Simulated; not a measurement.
# I2 on HfN (111), part 2 of 4

Aim: for HfN, adsorb I2 from several starts and take the binding apart.

DFT PBE+D3(BJ), scalar-relativistic, plane waves, PAW.

**3. I2, flat, over a hollow (nearest Hf) site**

input.yaml

```yaml
crystal:
  lattice:
    - [6.3878118675, 0.0, 0.0]
    - [-3.1939059338, 5.5320073519, 0.0]
    - [0.0, 0.0, 24.5195331868]
  atoms:
    - { symbol: "N", position: [0.1666666667, 0.3333333333, 0.3262704856] }
    - { symbol: "N", position: [0.1666666667, 0.8333333333, 0.3262704856] }
    - { symbol: "N", position: [0.6666666667, 0.3333333333, 0.3262704856] }
    - { symbol: "N", position: [0.6666666667, 0.8333333333, 0.3262704856] }
    - { symbol: Hf, position: [0.3333333333, 0.1666666667, 0.3794487671] }
    - { symbol: Hf, position: [0.3333333333, 0.6666666667, 0.3794487671] }
    - { symbol: Hf, position: [0.8333333333, 0.1666666667, 0.3794487671] }
    - { symbol: Hf, position: [0.8333333333, 0.6666666667, 0.3794487671] }
    - { symbol: "N", position: [0.5, 0.5, 0.4326270485] }
    - { symbol: "N", position: [0.5, 0.0, 0.4326270485] }
    - { symbol: "N", position: [0.0, 0.5, 0.4326270485] }
    - { symbol: "N", position: [0.0, 0.0, 0.4326270485] }
    - { symbol: Hf, position: [0.6666666667, 0.3333333333, 0.4879456217] }
    - { symbol: Hf, position: [0.6666666667, 0.8333333333, 0.4879456217] }
    - { symbol: Hf, position: [0.1666666667, 0.3333333333, 0.4879456217] }
    - { symbol: Hf, position: [0.1666666667, 0.8333333333, 0.4879456217] }
    - { symbol: "N", position: [0.8333333333, 0.6666666667, 0.5390387482] }
    - { symbol: "N", position: [0.8333333333, 0.1666666667, 0.5390387482] }
    - { symbol: "N", position: [0.3333333333, 0.6666666667, 0.5390387482] }
    - { symbol: "N", position: [0.3333333333, 0.1666666667, 0.5390387482] }
    - { symbol: Hf, position: [0.0, 0.5, 0.592542297] }
    - { symbol: Hf, position: [0.0, 0.0, 0.592542297] }
    - { symbol: Hf, position: [0.5, 0.5, 0.592542297] }
    - { symbol: Hf, position: [0.5, 0.0, 0.592542297] }
    - { symbol: I, position: [0.6666666667, 0.8333333333, 0.7483364539] }
    - { symbol: I, position: [0.9278261893, 1.3327983968, 0.7483364539] }
basis:
  ecutwfc: 420
kpoints:
  mp_grid: { grid: [4, 4, 1] }
hamiltonian:
  xc: pbe
  dispersion: d3bj
scf:
  occupations: { method: gaussian, width: 0.1 }
output:
  forces: true
  eigenvalues: true
  write_density: true
  write_potential: true
  elf: true
  volumetric_format: npy
relax:
  adjacent_minimum: "off"
  f_tol: 0.04
  max_steps: 100
  constraints: [{ sites: [0, 1, 2, 3, 4, 5, 6, 7, 8, 9, 10, 11] }]
efield:
  axis: 3
  dipole_correction: true
  ramp_width: 0.04
```

Command:

```console
$ dft run input.yaml --threads 4 --pin off --max-ram 10240MiB --backend cpu --events-out ev --progress --plain --runs-dir out
```

What it wrote:

```text
Warning: RAYON_NUM_THREADS=4 ignored (pool sized by the plan → 4); use --threads N
Engine: dft, x86_64-unknown-linux-gnu
Pseudopotentials: kind: paw
Pseudopotential: N, paw, valence charge 5, recommended cutoff 420 eV (normal), N.paw
Pseudopotential: Hf, paw, valence charge 26, recommended cutoff 420 eV (normal), Hf.paw
Pseudopotential: I, paw, valence charge 17, recommended cutoff 420 eV (normal), I.paw
Functional definition: PBE
  parameter kappa = 0.804
  parameter beta = 0.06672455060314922
  exchange = pbe_x(kappa = kappa, mu = beta*pi^2/3)
  correlation = pbe_c(beta = beta)
Crystal: 26 atoms, lattice volume = 866.457 Å³
Basis set: ecut = 420 eV, 16989 PW (Γ), exchange–correlation on 90×90×360 points (8 copies of the dense FFT grid, shifted against one another)
Bands: 244, of which v1, the nominal top of the filled ones, is band 203 counted from 1 (202 counted from 0)
Symmetry: 1 space group operations
Space group: P1 (ITA 1), of the structure as read, at distance tolerance 9.5e-5 Å
k-points: 10 of 16 (time reversal used)
Non-local potential: N, projectors of the file, l = 0: 2, l = 1: 2, l = 2: 1
Non-local potential: Hf, projectors of the file, l = 0: 3, l = 1: 2, l = 2: 2, l = 3: 3
Non-local potential: I, projectors of the file, l = 0: 2, l = 1: 2, l = 2: 2, l = 3: 2
PAW form: soft (Blöchl's): semilocal exchange-correlation on the pseudo side does not see the compensation charge
PAW one-centre angular grid: N, 110 points (default); XC on 64 Gauss nodes
PAW one-centre angular grid: Hf, 590 points (default); XC on 64 Gauss nodes
PAW one-centre angular grid: I, 590 points (default); XC on 64 Gauss nodes
Initial density: superposition of atomic densities (neutral atoms: chi_scale 0, normalization atom), corrected by the library's trained network
Initial wavefunctions: pseudopotential atomic-orbital guess
Functional: x = pbe(κ = 0.804, μ = 0.2195149727645171), c = pbe(β = 0.06672455060314922)
SCF iter   1: F=—  HF=-208319.308311 eV  |F-HF|=—  |Δ(HF+E_count)|=         —  Δρ=1.45e-2  dr2=2.19e1  ethr=1.77e-3  p=0.565 e·Å  D=1.18e-1 V/Å  ΔV_dip=-2.89 eV  dr2_dipole=1.30e1  V_vac-E_F(+/−)=5.19/8.08 eV  ⟨swp⟩=7.0  Hψ=9661  notcnv=0  defer=125
efield: sawtooth ramp at fractional position 0.0173 (placed from the atoms, in the widest stretch of the axis that holds none; the zero of the levels goes with the place), width 0.0400; the density the first Hamiltonian is built on has a dipole p = 0.565 e·Å; the dipole correction subtracts the counter field D = 1.18e-1 V/Å, which shifts the + side's vacuum level by -2.89 eV against the − side's; the planar-averaged density in the ramp window peaks in size at 1.2e-4 e/Å³
preconditioner: auto → LDOS  [metal: Δε(μ)=0.090 eV  Ē_g=16.918 eV  σ=0.100 eV  W_gap=0.44  n_scr=228 (ndim 8)  ℏωp=24.0 eV  f_vac=0.526  D(μ)=11.97/eV (n_scr^D=66)  β→1.0]
SCF iter   2: F=—  HF=-208320.645972 eV  |F-HF|=—  |Δ(HF+E_count)|=    1.34e0  Δρ=4.30e-2  dr2=2.33e2  ethr=1.77e-3  p=0.814 e·Å  D=1.70e-1 V/Å  ΔV_dip=-4.17 eV  dr2_dipole=1.44e2  V_vac-E_F(+/−)=4.43/8.60 eV  ⟨swp⟩=2.1  Hψ=3047  notcnv=0  defer=326  recentre
SCF iter   3: F=—  HF=-208318.941281 eV  |F-HF|=—  |Δ(HF+E_count)|=    1.70e0  Δρ=1.01e-2  dr2=1.42e1  ethr=1.77e-3  p=0.587 e·Å  D=1.23e-1 V/Å  ΔV_dip=-3.00 eV  dr2_dipole=8.77e0  V_vac-E_F(+/−)=5.17/8.18 eV  ⟨swp⟩=2.0  Hψ=3024  notcnv=0  defer=268
SCF iter   4: F=—  HF=-208318.705841 eV  |F-HF|=—  |Δ(HF+E_count)|=   2.35e-1  Δρ=6.60e-3  dr2=7.12e0  ethr=1.77e-3  p=0.621 e·Å  D=1.30e-1 V/Å  ΔV_dip=-3.18 eV  dr2_dipole=4.41e0  V_vac-E_F(+/−)=5.10/8.28 eV  ⟨swp⟩=1.0  Hψ=2810  notcnv=0  defer=318
SCF iter   5: F=—  HF=-208318.580585 eV  |F-HF|=—  |Δ(HF+E_count)|=   1.25e-1  Δρ=1.91e-3  dr2=7.03e-1  ethr=1.75e-3  p=0.657 e·Å  D=1.37e-1 V/Å  ΔV_dip=-3.36 eV  dr2_dipole=3.97e-1  V_vac-E_F(+/−)=4.98/8.35 eV  ⟨swp⟩=1.0  Hψ=2113  notcnv=0  defer=318
SCF iter   6: F=—  HF=-208318.575652 eV  |F-HF|=—  |Δ(HF+E_count)|=   4.93e-3  Δρ=4.85e-4  dr2=5.86e-3  ethr=1.73e-4  p=0.666 e·Å  D=1.39e-1 V/Å  ΔV_dip=-3.41 eV  dr2_dipole=5.27e-4  V_vac-E_F(+/−)=4.95/8.36 eV  ⟨swp⟩=1.0  Hψ=2810  notcnv=0  defer=327
SCF iter   7: F=—  HF=-208318.575877 eV  |F-HF|=—  |Δ(HF+E_count)|=   2.25e-4  Δρ=6.25e-4  dr2=5.35e-2  ethr=1.44e-6  p=0.661 e·Å  D=1.38e-1 V/Å  ΔV_dip=-3.38 eV  dr2_dipole=3.64e-2  V_vac-E_F(+/−)=4.97/8.36 eV  ⟨swp⟩=3.0  Hψ=3599  notcnv=0  defer=327
SCF iter   8: F=—  HF=-208318.575219 eV  |F-HF|=—  |Δ(HF+E_count)|=   6.58e-4  Δρ=8.04e-5  dr2=9.70e-5  ethr=1.44e-6  p=0.664 e·Å  D=1.39e-1 V/Å  ΔV_dip=-3.40 eV  dr2_dipole=5.73e-6  V_vac-E_F(+/−)=4.96/8.36 eV  ⟨swp⟩=2.0  Hψ=2438  notcnv=0  defer=327
SCF iter   9: F=—  HF=-208318.575221 eV  |F-HF|=—  |Δ(HF+E_count)|=   2.50e-6  Δρ=5.10e-5  dr2=9.05e-5  ethr=9.85e-9  p=0.664 e·Å  D=1.39e-1 V/Å  ΔV_dip=-3.40 eV  dr2_dipole=4.45e-5  V_vac-E_F(+/−)=4.96/8.36 eV  ⟨swp⟩=27.8  Hψ=37143  notcnv=0
SCF iter  10: F=-208318.575205 eV  HF=-208318.575218 eV  |F-HF|=1.32e-5  |Δ(HF+E_count)|=   2.76e-6  Δρ=1.56e-5  dr2=1.06e-5  ethr=9.85e-9  p=0.664 e·Å  D=1.39e-1 V/Å  ΔV_dip=-3.40 eV  dr2_dipole=5.06e-6  V_vac-E_F(+/−)=4.96/8.36 eV  ⟨swp⟩=15.3  Hψ=29426  notcnv=0
SCF 1 converged in 10 iterations: F = -208318.575205 eV  dr2 = 1.06e-5
relax step   1: F+E_penalty+E_count = -208318.57520501 eV  Δ(F+E_penalty+E_count) = +0.000e0 eV  max|allowed force component| = 8.696e-1 eV/Å  Δτ_max = 0.0000 Å  (10 SCF iters, dr2 threshold 4.00e-5 eV, accepted)
[... from here on, the SCF cycles and remarks between the steps are left out, and one step in 2 is shown ...]
relax step   2: F+E_penalty+E_count = -208318.90107725 eV  Δ(F+E_penalty+E_count) = -3.259e-1 eV  max|allowed force component| = 9.509e-1 eV/Å  Δτ_max = 0.1945 Å  (7 SCF iters, dr2 threshold 4.73e-5 eV, accepted)
relax step   4: F+E_penalty+E_count = -208320.02366963 eV  Δ(F+E_penalty+E_count) = -6.717e-1 eV  max|allowed force component| = 1.825e0 eV/Å  Δτ_max = 0.1913 Å  (6 SCF iters, dr2 threshold 1.00e-4 eV, accepted)
relax step   6: F+E_penalty+E_count = -208321.58025277 eV  Δ(F+E_penalty+E_count) = -6.850e-1 eV  max|allowed force component| = 1.882e0 eV/Å  Δτ_max = 0.1928 Å  (7 SCF iters, dr2 threshold 1.00e-4 eV, accepted)
relax step   8: F+E_penalty+E_count = -208322.37098373 eV  Δ(F+E_penalty+E_count) = -3.504e-1 eV  max|allowed force component| = 1.453e0 eV/Å  Δτ_max = 0.1970 Å  (7 SCF iters, dr2 threshold 1.00e-4 eV, accepted)
relax step  10: F+E_penalty+E_count = -208322.82796878 eV  Δ(F+E_penalty+E_count) = -1.881e-1 eV  max|allowed force component| = 4.276e-1 eV/Å  Δτ_max = 0.2000 Å  (6 SCF iters, dr2 threshold 1.00e-4 eV, accepted)
relax step  12: F+E_penalty+E_count = -208322.91737715 eV  Δ(F+E_penalty+E_count) = -3.817e-3 eV  max|allowed force component| = 2.029e-2 eV/Å  Δτ_max = 0.0617 Å  (8 SCF iters, accepted)
WARN: The output density's exchange-correlation potential varies sharply where the density is thin. Do not read a vacuum level from v_tot or v_xc, or from such a field of the output density. On a cell that repeats whose density bears no net charge and no dipole along the vacuum's axis use v_es (v_loc + v_h of the components); under efield.dipole_correction with no amplitude use v_es + v_field, which holds any external_charges[].barrier, or the levels of the report's work_function block, which leave it out; under a non-zero efield.amplitude the vacuum is tilted and has no level; on a cell that repeats and bears such a dipole with no correction it is tilted too, and efield.dipole_correction with no amplitude gives each side of its ramp a level where efield: is served; in a cell that repeats whose density bears a net charge (total_charge, or a fill off its count) it is curved and has none; of a slab under crystal.periodic whose density bears no net charge use v_es, which has a level on each side, short of where the two are joined; of another it falls or rises all the way out and has none; of a slab beside external_charges read slab_vacuum_level instead, which it has where they leave it neutral. The grid or the basis barely resolves most such structure, and the values can differ between equally converged runs; as a rule a tighter scf.convergence.dr2_threshold does not remove it. Where the density itself ripples (under the LDA too) a higher basis.ecutwfc lessens it. The files hold the spikes' plane waves up to the density's cutoff. Files: v_tot_of_output_density and the like, and their columns of v_z.tsv (output.write_potential); v_xc_of_output_density and the like, and their columns of v_comp_z.tsv (output.write_potential_components). Measured: with its Gaussian average of σ = 0.25 Å subtracted twice, the exchange-correlation potential is over 0.1 eV at 59 of the grid points where the equally averaged density (valence and model cores) is under 1e-3 e/Å³, and 0.176 eV at the most among them, at an averaged density of 2.8e-8 e/Å³. The input density's (outcome.potential() and, of a run that writes arrays, v_tot and v_xc) is over 0.1 eV, so measured, at 46 points of its own thin density, 0.133 eV at the most. See output.write_potential in the manual, Limitations
SCF converged after 8 iterations
Free energy (F): -208322.917377 eV
Harris-Foulkes:  -208322.917377 eV  (|F-HF|=5.85e-9)
Internal energy: -208322.813332 eV  (E = F + TS)
E sigma→0 (E₀):  -208322.865355 eV
Entropy (-TS):   -0.104045 eV (-4.002 meV/atom)
Fermi energy:    4.371941 eV
Dipole field:    D = 0.163954 V/Å  (p = 0.785066 e·Å, saw-weighted, corrected)
Work function:   Φ+ = 4.3095 eV   Φ− = 8.3295 eV
Levels:          The Fermi level and band energies are counted from a zero that moves with the ramp; work functions are not
--- Per-component energies (eV) ---
  E_band       = -5561.269075
  E_kinetic    = 7013.295841
  E_local      = -763798.375905  (includes V_loc(G=0)·N_el)
  E_nonlocal   = -14560.430207
  E_hartree    = 377031.467122
  E_xc         = -4578.832689
  E_vxc        = -4371.097438  (∫ρ·V_xc dr)
  E_paw        = -94284.225968  (= ΣΔE_a)
  E_vpaw       = 16025.050897  (= ΣTr[D̂ρ^β])
  E_aug_tail   = 0.001144  (compensation charges beyond the density's cutoff)
  E_efield     = 0.064357  (sawtooth field / dipole correction)
  E_vefield    = 67.361322  (∫n·V_field dr)
  E_ewald      = 284861.522849
  E_disp       = -7.299875  (pairwise vdW)
  E_smearing   = -0.104045  (= −TS)
  E_closure    = -0.000000  (closes the sum)
  Σ components = -208322.917377   (vs F -208322.917377, Δ=0.00e0)
--- Forces (eV/Å), atoms counted from 1 ---
  atom   1  N      0.01342620    -0.00798271     4.79208542
  atom   2  N      0.00004370     0.01526128     4.79205820
  atom   3  N     -0.01335192    -0.00799021     4.79222231
  atom   4  N     -0.00000420    -0.00003405     4.81641932
  atom   5  Hf    -0.00028939     0.00081009    -6.51427049
  atom   6  Hf     0.00226287     0.00079409    -6.49252275
  atom   7  Hf     0.00023172    -0.00192447    -6.49288062
  atom   8  Hf    -0.00194539     0.00086304    -6.49193938
  atom   9  N      0.00064794     0.01385777     1.72433625
  atom  10  N      0.01541493    -0.01077321     1.72355156
  atom  11  N      0.00098703    -0.00298519     1.63618442
  atom  12  N     -0.01397718    -0.01061362     1.72408237
  atom  13  Hf    -0.00256152     0.00212654     0.00338532
  atom  14  Hf    -0.00033033    -0.00112332    -0.02029062
  atom  15  Hf     0.00300985    -0.00082459     0.00418723
  atom  16  Hf    -0.00232861     0.00184842     0.00501306
  atom  17  N     -0.00178385    -0.00218157     0.00831923
  atom  18  N     -0.00127876     0.00077116     0.00749691
  atom  19  N      0.00275737    -0.00104644     0.00613601
  atom  20  N     -0.00115056     0.00143779     0.01175584
  atom  21  Hf     0.00331725    -0.00080182    -0.00933489
  atom  22  Hf    -0.00146830     0.00074062    -0.01577108
  atom  23  Hf    -0.00144418     0.00220934    -0.01353677
  atom  24  Hf     0.00158319    -0.00207159    -0.01363208
  atom  25  I     -0.00050987     0.00272969     0.01528796
  atom  26  I     -0.00125763     0.00685479     0.00167195
  max |Σ_I F_I| component: 4.82e-5 eV/Å
--- Band table (eV; the first three rows and the last of 10) ---
[... 4 lines left out ...]
--- Relaxed structure (12 steps of the walk, 12 accepted, 0 SCFs on fresh bases) ---
  F+E_penalty+E_count = -208322.91737715 eV   max|allowed force component| = 2.029e-2 eV/Å
  atoms:
    - { symbol: N, position: [0.16666666669999994, 0.3333333333, 0.3262704856] }
    - { symbol: N, position: [0.1666666666999999, 0.8333333333, 0.3262704856] }
    - { symbol: N, position: [0.6666666666999999, 0.3333333333, 0.3262704856] }
    - { symbol: N, position: [0.6666666666999999, 0.8333333333, 0.3262704856] }
    - { symbol: Hf, position: [0.3333333333, 0.1666666667, 0.3794487670999999] }
    - { symbol: Hf, position: [0.3333333333, 0.6666666666999999, 0.3794487670999999] }
    - { symbol: Hf, position: [0.8333333333, 0.1666666667, 0.3794487670999999] }
    - { symbol: Hf, position: [0.8333333333, 0.6666666666999999, 0.3794487670999999] }
    - { symbol: N, position: [0.49999999999999994, 0.49999999999999994, 0.43262704849999994] }
    - { symbol: N, position: [0.5, 0.0, 0.43262704849999994] }
    - { symbol: N, position: [-5.551115123125783e-17, 0.49999999999999994, 0.43262704849999994] }
    - { symbol: N, position: [0.0, 0.0, 0.43262704849999994] }
    - { symbol: Hf, position: [0.6676955677727989, 0.33373138183006645, 0.4878072475389886] }
    - { symbol: Hf, position: [0.666660021204476, 0.8332742896289665, 0.48804164893697827] }
    - { symbol: Hf, position: [0.16608787596075397, 0.33376802074420253, 0.48780567776888756] }
    - { symbol: Hf, position: [0.16615873450525104, 0.8322305058621859, 0.4878065998367725] }
    - { symbol: N, position: [0.8335318831560499, 0.6664422024937487, 0.5394736422349982] }
    - { symbol: N, position: [0.8334974850308027, 0.16691156564668563, 0.5394903012860993] }
    - { symbol: N, position: [0.3329255194035727, 0.6664201009718973, 0.5394917739791062] }
    - { symbol: N, position: [0.3332712950205364, 0.1664876682259128, 0.5374088664441659] }
    - { symbol: Hf, position: [-0.0001210474706056508, 0.49984046114103753, 0.5970145658800716] }
    - { symbol: Hf, position: [0.005513394297604148, 0.0026276515344820037, 0.5910006635791872] }
    - { symbol: Hf, position: [0.4971205852028984, 0.4941540816169147, 0.5909405662637792] }
    - { symbol: Hf, position: [0.4971990133769207, 0.002661940414809762, 0.5910031162527947] }
    - { symbol: I, position: [0.6662125863646031, 0.8321560122928889, 0.6811441764281164] }
    - { symbol: I, position: [0.9991946550978602, 1.4976917530768046, 0.7096845273458833] }
```

Wall time 34 min (4 threads of Intel Xeon at 2.50GHz (Skylake/Cascade Lake), shared host); peak memory 4.6 GiB.

Relaxation path:

```
step  energy from step 1 (eV/cell)  largest force component (eV/Å)
   1                        0.0000                          0.8696
   2                       -0.3259                          0.9509
   3                       -0.7768                          1.3625
   4                       -1.4485                          1.8249
   5                       -2.3201                          1.8851
   6                       -3.0050                          1.8817
   7                       -3.4454                          1.7953
   8                       -3.7958                          1.4530
   9                       -4.0647                          0.8079
  10                       -4.2528                          0.4276
  11                       -4.3384                          0.0812
  12                       -4.3422                          0.0203
```

Step 1 is the start.

From the log: work function 4.31 eV (top face), 8.33 eV (bottom face); dipole along +c 0.785 e·Å per cell.

Plane-averaged electrostatic potential energy of an electron across the slab, counted from the Fermi level:

z (Å), V (eV) and a bar:
```
     2.18       8.33 ##############################
     2.72       8.33 ##############################
     3.00       8.33 ##############################
     3.54       8.33 ##############################
     3.81       8.33 ##############################
     4.36       8.33 ##############################
     4.63       8.33 ##############################
     5.18       8.33 ##############################
     5.72       8.32 ##############################
     5.99       8.31 ##############################
     6.54       8.19 ##############################
     6.81       7.97 ##############################
     7.36       5.61 ##########################
     7.63       1.16 #####################
     8.17      -4.97 #############
     8.72      -7.83 #########
     8.99     -11.44 ####
     9.54     -12.74 ##
     9.81     -10.39 ######
    10.35      -8.41 ########
    10.63      -9.11 #######
    11.17      -7.75 #########
    11.71     -13.82 #
    11.99     -14.63 
    12.53     -10.81 #####
    12.80      -9.27 #######
    13.35      -9.46 #######
    13.62      -8.26 ########
    14.17     -12.42 ###
    14.71     -13.66 #
    14.98     -11.24 ####
    15.53      -2.59 ################
    15.80      -0.74 ##################
    16.35      -0.08 ###################
    16.62      -0.48 ##################
    17.16      -0.99 ##################
    17.71       0.52 ####################
    17.98       1.29 #####################
    18.53       3.42 ########################
    18.80       3.92 ########################
    19.34       4.23 #########################
    19.62       4.28 #########################
    20.16       4.30 #########################
    20.71       4.31 #########################
    20.98       4.31 #########################
    21.52       4.31 #########################
    21.80       4.31 #########################
    22.34       4.31 #########################
    22.61       4.31 #########################
    23.16       4.31 #########################
```

Density in a lattice plane of the grid's cell (edges 6.39 and 24.52 Å, at 0.494 of the third edge), which holds N and Hf and I.

Values in e/Å³, 12 rows by 6 columns:
```
 0.00  0.00  0.00  0.00  0.00  0.00
 0.00  0.00  0.00  0.00  0.00  0.00
 0.70  0.16  0.01  0.00  0.01  0.18
 0.72  0.19  0.05  0.08  0.05  0.20
21.32  0.42  0.59 29.21  0.49  0.49
 0.15  0.58  0.46  0.15  0.56  0.47
 2.90  0.31  0.34  2.91  0.31  0.34
 0.07  0.37  0.33  0.06  0.37  0.33
 0.00  0.00  0.00  0.00  0.00  0.00
 0.00  0.00  0.00  0.00  0.00  0.00
 0.00  0.00  0.00  0.00  0.00  0.00
 0.00  0.00  0.00  0.00  0.00  0.00
```
Columns run along the first of these edges and rows up along the second, over one cell in 6 and 12 even steps from the bottom left corner. Atoms in the plane (fractional): N at (0.50, 0.43), N at (1.00, 0.43), Hf at (1.00, 0.60), Hf at (0.50, 0.59), I at (1.00, 0.71).

ELF in the same plane.

Ten even steps from '0' (0.00) to '9' (0.81):
```
000000
000000
000000
210001
890009
280308
431113
932923
254344
221221
734734
911911
133133
065065
000000
000000
000000
000000
000000
000000
```
Columns run along the first of these edges and rows up along the second, over one cell in 6 and 20 even steps from the bottom left corner. Atoms in the plane (fractional): N at (0.50, 0.43), N at (1.00, 0.43), Hf at (1.00, 0.60), Hf at (0.50, 0.59), I at (1.00, 0.71).

Both are smooth fields of the valence electrons: close to the nuclei they are not physical.

The highest ELF values outside the cores: 0.86 beside N, off the lines to its neighbours, 0.7 Å from N; 0.84 outside the outer layer, 2.1 Å from Hf; 0.83 in the shell around N, 0.7 Å from N.

(Continued in part 3 of 4.)
